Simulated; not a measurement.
**AlPF6: one molecule under many settings**

How do the results and run time of AlPF6 respond when the settings are drawn wide?

Program: an electronic-structure code, Gaussian basis. Level of theory: the settings change from run to run. These are calculated values, not measurements.

### 1 The molecule

The structure was relaxed beforehand with PBE0-D4 in a triple-zeta def2 set.

SMILES `[F][Al-]([F])([F])[P+](F)(F)F`, 8 atoms, charge 0, spin multiplicity 1.

Atoms are counted from 1 here; the program's logs count them from 0.

Bond lengths: F1–Al2 1.645 Å, Al2–F3 1.645 Å, Al2–F4 1.645 Å, Al2–P5 2.537 Å, P5–F6 1.541 Å, P5–F7 1.541 Å, P5–F8 1.541 Å. Angles: F1–Al2–F3 118.8°, F1–Al2–F4 118.7°, F1–Al2–P5 96.5°, F3–Al2–F4 118.7°, F3–Al2–P5 96.5°, F4–Al2–P5 96.4°, Al2–P5–F6 117.2°, Al2–P5–F7 117.2°, Al2–P5–F8 117.2°, F6–P5–F7 100.8°, F6–P5–F8 100.8°, F7–P5–F8 100.8°.

### 2 wB97X-V/cc-pVTZ

Options: high accuracy.

in.yaml reads:

```yaml
crystal:
  periodic: [false, false, false]
  atoms:
    - {symbol: F, position_ang: [-0.091803, -1.818215, 1.441054]}
    - {symbol: Al, position_ang: [0.852180, -1.158821, 0.266342]}
    - {symbol: F, position_ang: [2.188908, -0.308823, 0.709648]}
    - {symbol: F, position_ang: [0.783436, -1.790253, -1.251064]}
    - {symbol: P, position_ang: [-0.625453, 0.850640, -0.195090]}
    - {symbol: F, position_ang: [-0.895599, 1.811749, 0.979096]}
    - {symbol: F, position_ang: [-0.148540, 1.841938, -1.274564]}
    - {symbol: F, position_ang: [-2.063128, 0.571787, -0.675400]}
basis:
  gaussian: {orbitals: cc-pVTZ}
hamiltonian: {xc: {name: wB97X-V}}
accuracy: high
output: {forces: true}
```

The run is started by

```sh
$ dft run in.yaml --threads 4 --pin off --events-out ev --progress --plain --max-ram 11315MiB
```

The program printed:

```text
Functional definition: wB97X-V
  name "wB97X-V"
  cite "Mardirossian & Head-Gordon, Phys. Chem. Chem. Phys. 16, 9904 (2014) doi:10.1039/C3CP54374A"
  cite "Becke, J. Chem. Phys. 107, 8554 (1997) doi:10.1063/1.475007"
  cite "Vydrov & Van Voorhis, J. Chem. Phys. 133, 244103 (2010) doi:10.1063/1.3521275"
  parameter omega = 0.3/bohr
  parameter cx = 0.167
  parameter cx1 = 0.603
  parameter cx2 = 1.194
  parameter css0 = 0.556
  parameter css1 = -0.257
  parameter cos0 = 1.219
  parameter cos1 = -1.850
  parameter b = 6.0
  parameter c = 0.01
  exchange = spin_sum(e_x_unif_sr(omega)*poly(b97_u_x, 1 - cx, cx1, cx2)) + cx*exact_x_sr(omega) + exact_x_lr(omega)
  correlation = spin_sum(e_c_pw_same_spin*poly(b97_u_same, css0, css1))
      + integral(e_c_pw_opposite_spin*poly(b97_u_opposite, cos0, cos1)) + vv10(b, c)
4175 factors; integrals over basis functions are off by at most 3.4e-9 eV
471 factors; integrals over basis functions are off by at most 1.5e-9 eV
mean field evaluation 1: about -32186.3833 eV, gradient 7.5e1 eV
mean field evaluation 2: about -32184.9563 eV, gradient 9.0e1 eV
mean field evaluation 4: about -32194.9042 eV, gradient 1.3e0 eV
mean field evaluation 8: about -32195.1027 eV, gradient 4.5e-2 eV
mean field evaluation 16: about -32195.1028 eV, gradient 1.2e-5 eV
mean field -32195.10275565 eV, -1183.1482036459 hartree, gradient 4.2e-8 eV, S^2 0.000000; 0 other end points of the search recorded, 0 dependent functions left out
the calculation of the forces begins
reference -32195.10275543 eV, -1183.1482036375 hartree; 41, 41 occupied and 207, 207 virtual orbitals, 4175 factors
Total energy: -32195.10275543 eV, -1183.1482036375 hartree
Atom 0 at    -0.091803    -1.818215     1.441054 Å, force    -0.278630    -0.193405     0.345814 eV/Å
Atom 1 at     0.852180    -1.158821     0.266342 Å, force    -0.058056     0.078794    -0.018116 eV/Å
Atom 2 at     2.188908    -0.308823     0.709648 Å, force     0.393130     0.251137     0.130643 eV/Å
Atom 3 at     0.783436    -1.790253    -1.251064 Å, force    -0.020473    -0.185450    -0.447227 eV/Å
Atom 4 at    -0.625453     0.850640    -0.195090 Å, force     0.355131    -0.482420     0.111320 eV/Å
Atom 5 at    -0.895599     1.811749     0.979096 Å, force    -0.087384     0.299943     0.356040 eV/Å
Atom 6 at    -0.148540     1.841938    -1.274564 Å, force     0.140013     0.309235    -0.330647 eV/Å
Atom 7 at    -2.063128     0.571787    -0.675400 Å, force    -0.443730    -0.077834    -0.147827 eV/Å
Dipole moment:    -0.372296     0.506381    -0.116009 e Å
```

It took 19 s on 4 threads of AMD EPYC 9R45, shared host; peak memory 2.2 GiB.

Largest force 0.609 eV/Å, dipole 3.07 D.

### 3 revPBE0/cc-pVTZ-DK

in.yaml: that of step 2 with these lines changed.

```diff
@@ -12,5 +12,4 @@
 basis:
-  gaussian: {orbitals: cc-pVTZ}
-hamiltonian: {xc: {name: wB97X-V}}
-accuracy: high
+  gaussian: {orbitals: cc-pVTZ-DK}
+hamiltonian: {xc: {name: revPBE0}}
 output: {forces: true}
```

Same command.

The program printed:

```text
Functional definition: revPBE0
  name "revPBE0"
  cite "Zhang & Yang, Phys. Rev. Lett. 80, 890 (1998) doi:10.1103/PhysRevLett.80.890"
  cite "Adamo & Barone, J. Chem. Phys. 110, 6158 (1999) doi:10.1063/1.478522"
  cite "Perdew, Burke & Ernzerhof, Phys. Rev. Lett. 77, 3865 (1996) doi:10.1103/PhysRevLett.77.3865"
  parameter a = 0.25
  parameter kappa = 1.245
  parameter beta = 0.06672455060314922
  exchange = (1 - a)*pbe_x(kappa = kappa, mu = beta*pi^2/3) + a*exact_x
  correlation = pbe_c(beta = beta)
1449 factors; their error is unknown
mean field evaluation 1: about -32232.1914 eV, gradient 7.6e1 eV
mean field evaluation 2: about -32219.2183 eV, gradient 1.2e2 eV
mean field evaluation 4: about -32240.1280 eV, gradient 2.8e0 eV
mean field evaluation 8: about -32240.2664 eV, gradient 4.7e-2 eV
mean field -32240.26640612 eV, -1184.8079371876 hartree, gradient 5.1e-5 eV, S^2 0.000000; 0 other end points of the search recorded, 0 dependent functions left out
the calculation of the forces begins
reference -32240.26644884 eV, -1184.8079387574 hartree; 41, 41 occupied and 207, 207 virtual orbitals, 1449 factors
Total energy: -32240.26644884 eV, -1184.8079387574 hartree
Relativity: scalar
Atom 0 at    -0.091803    -1.818215     1.441054 Å, force    -0.270966    -0.207497     0.350950 eV/Å
Atom 1 at     0.852180    -1.158821     0.266342 Å, force    -0.034534     0.047111    -0.010999 eV/Å
Atom 2 at     2.188908    -0.308823     0.709648 Å, force     0.404954     0.239776     0.134501 eV/Å
Atom 3 at     0.783436    -1.790253    -1.251064 Å, force    -0.011123    -0.199525    -0.446980 eV/Å
Atom 4 at    -0.625453     0.850640    -0.195090 Å, force     0.353177    -0.479935     0.110702 eV/Å
Atom 5 at    -0.895599     1.811749     0.979096 Å, force    -0.097556     0.341678     0.411574 eV/Å
Atom 6 at    -0.148540     1.841938    -1.274564 Å, force     0.164507     0.352402    -0.380270 eV/Å
Atom 7 at    -2.063128     0.571787    -0.675400 Å, force    -0.508457    -0.094011    -0.169477 eV/Å
Dipole moment:    -0.368585     0.501330    -0.114863 e Å
```

Run time: 1.8 s. Hardware: 4 threads of AMD EPYC 9R45, shared host; peak memory 0.78 GiB.

Largest force 0.606 eV/Å, dipole 3.04 D.

### 4 wPBEh/x2c-TZVPPall

Set apart from the defaults: charge -1, multiplicity 2, atoms shaken by 0.15 Å.

in.yaml reads:

```yaml
crystal:
  periodic: [false, false, false]
  atoms:
    - {symbol: F, position_ang: [0.020302, -1.890502, 1.464559]}
    - {symbol: Al, position_ang: [0.977458, -1.041550, 0.200478]}
    - {symbol: F, position_ang: [2.471569, -0.412349, 0.640804]}
    - {symbol: F, position_ang: [0.848463, -1.983267, -0.940117]}
    - {symbol: P, position_ang: [-0.874045, 0.788645, -0.323796]}
    - {symbol: F, position_ang: [-0.936877, 2.147511, 0.937028]}
    - {symbol: F, position_ang: [0.051455, 1.991156, -1.236861]}
    - {symbol: F, position_ang: [-1.987462, 0.521172, -0.831567]}
basis:
  gaussian: {orbitals: x2c-TZVPPall}
total_charge: -1
magnetization: {spin_polarized: true, initial_magnetization: 1}
hamiltonian: {xc: {name: wPBEh}}
```

Same command.

The program printed:

```text
Functional definition: wPBEh
  name "wPBEh"
  cite "Heyd, Scuseria & Ernzerhof, J. Chem. Phys. 118, 8207 (2003) doi:10.1063/1.1564060"
  cite "Krukau, Vydrov, Izmaylov & Scuseria, J. Chem. Phys. 125, 224106 (2006) doi:10.1063/1.2404663"
  cite "Heyd & Scuseria, J. Chem. Phys. 120, 7274 (2004) doi:10.1063/1.1668634"
  cite "Ernzerhof & Perdew, J. Chem. Phys. 109, 3313 (1998) doi:10.1063/1.476928"
  cite "Perdew, Burke & Ernzerhof, Phys. Rev. Lett. 77, 3865 (1996) doi:10.1103/PhysRevLett.77.3865"
  parent pbe
  parameter a = 0.25
  parameter omega = 0.11/bohr
  exchange = wpbe_x - a*pbe_x_sr(omega) + a*exact_x_sr(omega)
  correlation = pbe_c
1524 factors; their error is unknown
96 factors; integrals over basis functions are off by at most 2.3e-7 eV
mean field evaluation 1: about -32223.0488 eV, gradient 3.8e1 eV
mean field evaluation 2: about -32211.7503 eV, gradient 7.4e1 eV
mean field evaluation 4: about -32228.3523 eV, gradient 5.2e0 eV
mean field evaluation 8: about -32228.4365 eV, gradient 2.7e-1 eV
mean field evaluation 16: about -32228.5468 eV, gradient 2.8e-3 eV
mean field -32228.54684723 eV, -1184.3772513421 hartree, gradient 7.0e-5 eV, S^2 0.756154; 2 other end points of the search recorded, 0 dependent functions left out
reference -32228.54689614 eV, -1184.3772531394 hartree; 42, 41 occupied and 228, 229 virtual orbitals, 1524 factors
Total energy: -32228.54689614 eV, -1184.3772531394 hartree
Relativity: scalar
```

It took 4.3 s on 4 threads of AMD EPYC 9R45, shared host; peak memory 1.2 GiB.

⟨S²⟩ 0.756.

### 5 LC-wPBE/cc-pCVTZ

in.yaml reads:

```yaml
crystal:
  periodic: [false, false, false]
  atoms:
    - {symbol: F, position_ang: [-0.091803, -1.818215, 1.441054]}
    - {symbol: Al, position_ang: [0.852180, -1.158821, 0.266342]}
    - {symbol: F, position_ang: [2.188908, -0.308823, 0.709648]}
    - {symbol: F, position_ang: [0.783436, -1.790253, -1.251064]}
    - {symbol: P, position_ang: [-0.625453, 0.850640, -0.195090]}
    - {symbol: F, position_ang: [-0.895599, 1.811749, 0.979096]}
    - {symbol: F, position_ang: [-0.148540, 1.841938, -1.274564]}
    - {symbol: F, position_ang: [-2.063128, 0.571787, -0.675400]}
basis:
  gaussian: {orbitals: cc-pCVTZ}
hamiltonian: {xc: {name: LC-wPBE}}
```

Launched as before.

The program printed:

```text
Functional definition: LC-wPBE
  name "LC-wPBE"
  cite "Vydrov & Scuseria, J. Chem. Phys. 125, 234109 (2006) doi:10.1063/1.2409292"
  cite "Heyd & Scuseria, J. Chem. Phys. 120, 7274 (2004) doi:10.1063/1.1668634"
  cite "Ernzerhof & Perdew, J. Chem. Phys. 109, 3313 (1998) doi:10.1063/1.476928"
  cite "Perdew, Burke & Ernzerhof, Phys. Rev. Lett. 77, 3865 (1996) doi:10.1103/PhysRevLett.77.3865"
  parent pbe
  parameter omega = 0.4/bohr
  exchange = pbe_x_sr(omega) + exact_x_lr(omega)
  correlation = pbe_c
1956 factors; their error is unknown
382 factors; integrals over basis functions are off by at most 1.2e-5 eV
mean field evaluation 1: about -32181.1594 eV, gradient 7.9e1 eV
mean field evaluation 2: about -32179.4959 eV, gradient 9.6e1 eV
mean field evaluation 4: about -32190.2782 eV, gradient 1.3e0 eV
mean field evaluation 8: about -32190.2886 eV, gradient 3.7e-2 eV
mean field evaluation 16: about -32190.2421 eV, gradient 5.0e-5 eV
mean field -32190.24205172 eV, -1182.9695760709 hartree, gradient 5.0e-5 eV, S^2 0.000000; 0 other end points of the search recorded, 0 dependent functions left out
reference -32190.24205173 eV, -1182.9695760712 hartree; 41, 41 occupied and 335, 335 virtual orbitals, 1956 factors
Total energy: -32190.24205173 eV, -1182.9695760712 hartree
```

Wall time 1.6 s (4 threads of AMD EPYC 9R45, shared host); peak memory 0.93 GiB.

### 6 r2SCANh/cc-pCVTZ

This run has D3(BJ) dispersion, high accuracy.

in.yaml: that of step 5 with these lines changed.

```diff
@@ -13,2 +13,4 @@
   gaussian: {orbitals: cc-pCVTZ}
-hamiltonian: {xc: {name: LC-wPBE}}
+hamiltonian: {xc: {name: r2SCANh}, dispersion: d3bj}
+accuracy: high
+output: {forces: true}
```

The command is unchanged.

The program printed:

```text
Warning: the engine holds no damping parameters fitted to this dispersion correction and functional, so the run takes those fitted to r2scanh beside the three-body term, which d3bj leaves out (hamiltonian.dispersion, under Limitations)
Functional definition: r2SCANh
  name "r2SCANh"
  cite "Bursch, Neugebauer, Ehlert & Grimme, J. Chem. Phys. 156, 134105 (2022) doi:10.1063/5.0086040"
  cite "Furness, Kaplan, Ning, Perdew & Sun, J. Phys. Chem. Lett. 11, 8208 (2020) doi:10.1021/acs.jpclett.0c02405"
  cite "Furness, Kaplan, Ning, Perdew & Sun, J. Phys. Chem. Lett. 11, 9248 (2020) doi:10.1021/acs.jpclett.0c03077"
  parent r2scan
  parameter a = 0.1
  parameter k0 = 0.174
  parameter k1 = 0.065
  parameter a1 = 4.9479
  exchange = (1 - a)*r2scan_x(k0 = k0, k1 = k1, a1 = a1) + a*exact_x
  correlation = r2scan_c
5552 factors; integrals over basis functions are off by at most 1.7e-8 eV
mean field evaluation 1: about -32186.9604 eV, gradient 7.8e1 eV
mean field evaluation 2: about -32168.4772 eV, gradient 1.4e2 eV
mean field evaluation 4: about -32195.0777 eV, gradient 3.7e0 eV
mean field evaluation 8: about -32195.2077 eV, gradient 1.6e-1 eV
mean field evaluation 16: about -32195.2077 eV, gradient 2.8e-5 eV
mean field -32195.20774607 eV, -1183.1520619724 hartree, gradient 3.2e-8 eV, S^2 0.000000; 0 other end points of the search recorded, 0 dependent functions left out
the calculation of the forces begins
reference -32195.20774716 eV, -1183.1520620125 hartree; 41, 41 occupied and 335, 335 virtual orbitals, 5552 factors
Total energy: -32195.25752665 eV, -1183.1538913750 hartree
Atom 0 at    -0.091803    -1.818215     1.441054 Å, force     0.008135    -0.007452    -0.000210 eV/Å
Atom 1 at     0.852180    -1.158821     0.266342 Å, force    -0.058730     0.079814    -0.018436 eV/Å
Atom 2 at     2.188908    -0.308823     0.709648 Å, force     0.003830    -0.010250     0.001425 eV/Å
Atom 3 at     0.783436    -1.790253    -1.251064 Å, force     0.006752    -0.007705     0.004617 eV/Å
Atom 4 at    -0.625453     0.850640    -0.195090 Å, force    -0.010707     0.014772    -0.003327 eV/Å
Atom 5 at    -0.895599     1.811749     0.979096 Å, force     0.009338    -0.045415    -0.067043 eV/Å
Atom 6 at    -0.148540     1.841938    -1.274564 Å, force    -0.032250    -0.047103     0.057962 eV/Å
Atom 7 at    -2.063128     0.571787    -0.675400 Å, force     0.073632     0.023339     0.025011 eV/Å
Dipole moment:    -0.377561     0.513538    -0.117683 e Å
```

It took 16 s on 4 threads of AMD EPYC 9R45, shared host; peak memory 3.6 GiB.

Largest force 0.101 eV/Å, dipole 3.11 D.

### 7 PBE-QIDH/def2-TZVPP

Set apart from the defaults: atoms shaken by 0.15 Å, the search for lower states set to light.

in.yaml reads:

```yaml
crystal:
  periodic: [false, false, false]
  atoms:
    - {symbol: F, position_ang: [-0.369890, -1.845876, 1.368874]}
    - {symbol: Al, position_ang: [1.093358, -1.082159, 0.233103]}
    - {symbol: F, position_ang: [2.038880, -0.328432, 0.748398]}
    - {symbol: F, position_ang: [0.719425, -1.853474, -1.235017]}
    - {symbol: P, position_ang: [-0.702866, 0.631685, 0.059302]}
    - {symbol: F, position_ang: [-0.887470, 1.840205, 0.962580]}
    - {symbol: F, position_ang: [-0.164827, 1.946494, -1.210312]}
    - {symbol: F, position_ang: [-2.227456, 0.657586, -0.825812]}
basis:
  gaussian: {orbitals: def2-TZVPP}
hamiltonian: {xc: {name: PBE-QIDH}}
scf: {lower_state_search: light}
```

The command is unchanged.

The program printed:

```text
Functional definition: PBE-QIDH
  name "PBE-QIDH"
  cite "Brémond, Sancho-García, Pérez-Jiménez & Adamo, J. Chem. Phys. 141, 031101 (2014) doi:10.1063/1.4890314"
  cite "Perdew, Burke & Ernzerhof, Phys. Rev. Lett. 77, 3865 (1996) doi:10.1103/PhysRevLett.77.3865"
  parameter a = 3^(-1/3)
  parameter c = 1/3
  exchange = (1 - a)*pbe_x + a*exact_x
  correlation = (1 - c)*pbe_c + c*(mp2_os + mp2_ss)
1759 factors; integrals over basis functions are off by at most 9.3e-4 eV
mean field evaluation 1: about -32141.3067 eV, gradient 7.7e1 eV
mean field evaluation 2: about -32141.4993 eV, gradient 7.8e1 eV
mean field evaluation 4: about -32151.1122 eV, gradient 7.1e0 eV
mean field evaluation 8: about -32151.2462 eV, gradient 8.3e-1 eV
mean field evaluation 16: about -32151.2477 eV, gradient 7.6e-4 eV
mean field -32151.24768752 eV, -1181.5365596181 hartree, gradient 6.4e-6 eV, S^2 0.000000; 0 other end points of the search recorded, 0 dependent functions left out
16 core orbitals not correlated: weight in the atoms' cores, before any rotation towards them, 0.997 or more for the frozen orbitals, at most 0.002 for the correlated occupied ones
reference -32151.24769858 eV, -1181.5365600245 hartree; 25, 25 occupied and 229, 229 virtual orbitals, 1759 factors
second order -52.83204005 eV of doubles, -0.00000000 eV of singles
Total energy: -32168.85837860 eV, -1182.1837405781 hartree
```

Wall time 2.8 s (4 threads of AMD EPYC 9R45, shared host); peak memory 0.8 GiB.

### 8 wB97X/cc-pCVTZ

Options: coordinates scaled by 1.12.

in.yaml reads:

```yaml
crystal:
  periodic: [false, false, false]
  atoms:
    - {symbol: F, position_ang: [-0.102819, -2.036401, 1.613980]}
    - {symbol: Al, position_ang: [0.954441, -1.297880, 0.298303]}
    - {symbol: F, position_ang: [2.451577, -0.345882, 0.794806]}
    - {symbol: F, position_ang: [0.877449, -2.005083, -1.401192]}
    - {symbol: P, position_ang: [-0.700508, 0.952717, -0.218501]}
    - {symbol: F, position_ang: [-1.003071, 2.029158, 1.096587]}
    - {symbol: F, position_ang: [-0.166365, 2.062971, -1.427511]}
    - {symbol: F, position_ang: [-2.310704, 0.640401, -0.756448]}
basis:
  gaussian: {orbitals: cc-pCVTZ}
hamiltonian: {xc: {name: wB97X}}
output: {forces: true}
```

Same command.

The program printed:

```text
Functional definition: wB97X
  name "wB97X"
  cite "Chai & Head-Gordon, J. Chem. Phys. 128, 084106 (2008) doi:10.1063/1.2834918"
  cite "Becke, J. Chem. Phys. 107, 8554 (1997) doi:10.1063/1.475007"
  parameter omega = 0.3/bohr
  parameter cx = 0.157706
  parameter cx1 = 0.726479
  parameter cx2 = 1.04760
  parameter cx3 = -5.70635
  parameter cx4 = 13.2794
  parameter css1 = -4.33879
  parameter css2 = 18.2308
  parameter css3 = -31.7430
  parameter css4 = 17.2901
  parameter cos1 = 2.37031
  parameter cos2 = -11.3995
  parameter cos3 = 6.58405
  parameter cos4 = -3.78132
  # The coefficients of nought are those of the uniform gas.
  exchange = spin_sum(e_x_unif_sr(omega)*poly(b97_u_x, 1 - cx, cx1, cx2, cx3, cx4)) + cx*exact_x_sr(omega)
      + exact_x_lr(omega)
  correlation = spin_sum(e_c_pw_same_spin*poly(b97_u_same, 1, css1, css2, css3, css4))
      + integral(e_c_pw_opposite_spin*poly(b97_u_opposite, 1, cos1, cos2, cos3, cos4))
1966 factors; their error is unknown
270 factors; integrals over basis functions are off by at most 4.6e-6 eV
mean field evaluation 1: about -32186.1041 eV, gradient 8.3e1 eV
mean field evaluation 2: about -32178.4362 eV, gradient 1.2e2 eV
mean field evaluation 4: about -32197.2666 eV, gradient 1.8e0 eV
mean field evaluation 8: about -32197.2702 eV, gradient 5.1e-2 eV
mean field evaluation 16: about -32197.2698 eV, gradient 6.0e-5 eV
mean field -32197.26980449 eV, -1183.2278412218 hartree, gradient 6.0e-5 eV, S^2 0.000000; 0 other end points of the search recorded, 0 dependent functions left out
the calculation of the forces begins
reference -32197.26976756 eV, -1183.2278398644 hartree; 41, 41 occupied and 335, 335 virtual orbitals, 1966 factors
Total energy: -32197.26976756 eV, -1183.2278398644 hartree
Atom 0 at    -0.102819    -2.036401     1.613980 Å, force     2.128770     1.720415    -2.825428 eV/Å
Atom 1 at     0.954441    -1.297880     0.298303 Å, force     0.887221    -1.207328     0.275631 eV/Å
Atom 2 at     2.451577    -0.345882     0.794806 Å, force    -3.288379    -1.864636    -1.088038 eV/Å
Atom 3 at     0.877449    -2.005083    -1.401192 Å, force     0.049986     1.653992     3.568556 eV/Å
Atom 4 at    -0.700508     0.952717    -0.218501 Å, force    -3.266360     4.441008    -1.024028 eV/Å
Atom 5 at    -1.003071     2.029158     1.096587 Å, force     0.727488    -2.834335    -3.684087 eV/Å
Atom 6 at    -0.166365     2.062971    -1.427511 Å, force    -1.594363    -2.928236     3.319629 eV/Å
Atom 7 at    -2.310704     0.640401    -0.756448 Å, force     4.355638     1.019119     1.457765 eV/Å
Dipole moment:    -0.227072     0.308946    -0.070475 e Å
```

Run time: 5.5 s. Hardware: 4 threads of AMD EPYC 9R45, shared host; peak memory 1.7 GiB.

Largest force 5.607 eV/Å, dipole 1.87 D.

[end of part 1 of 2]
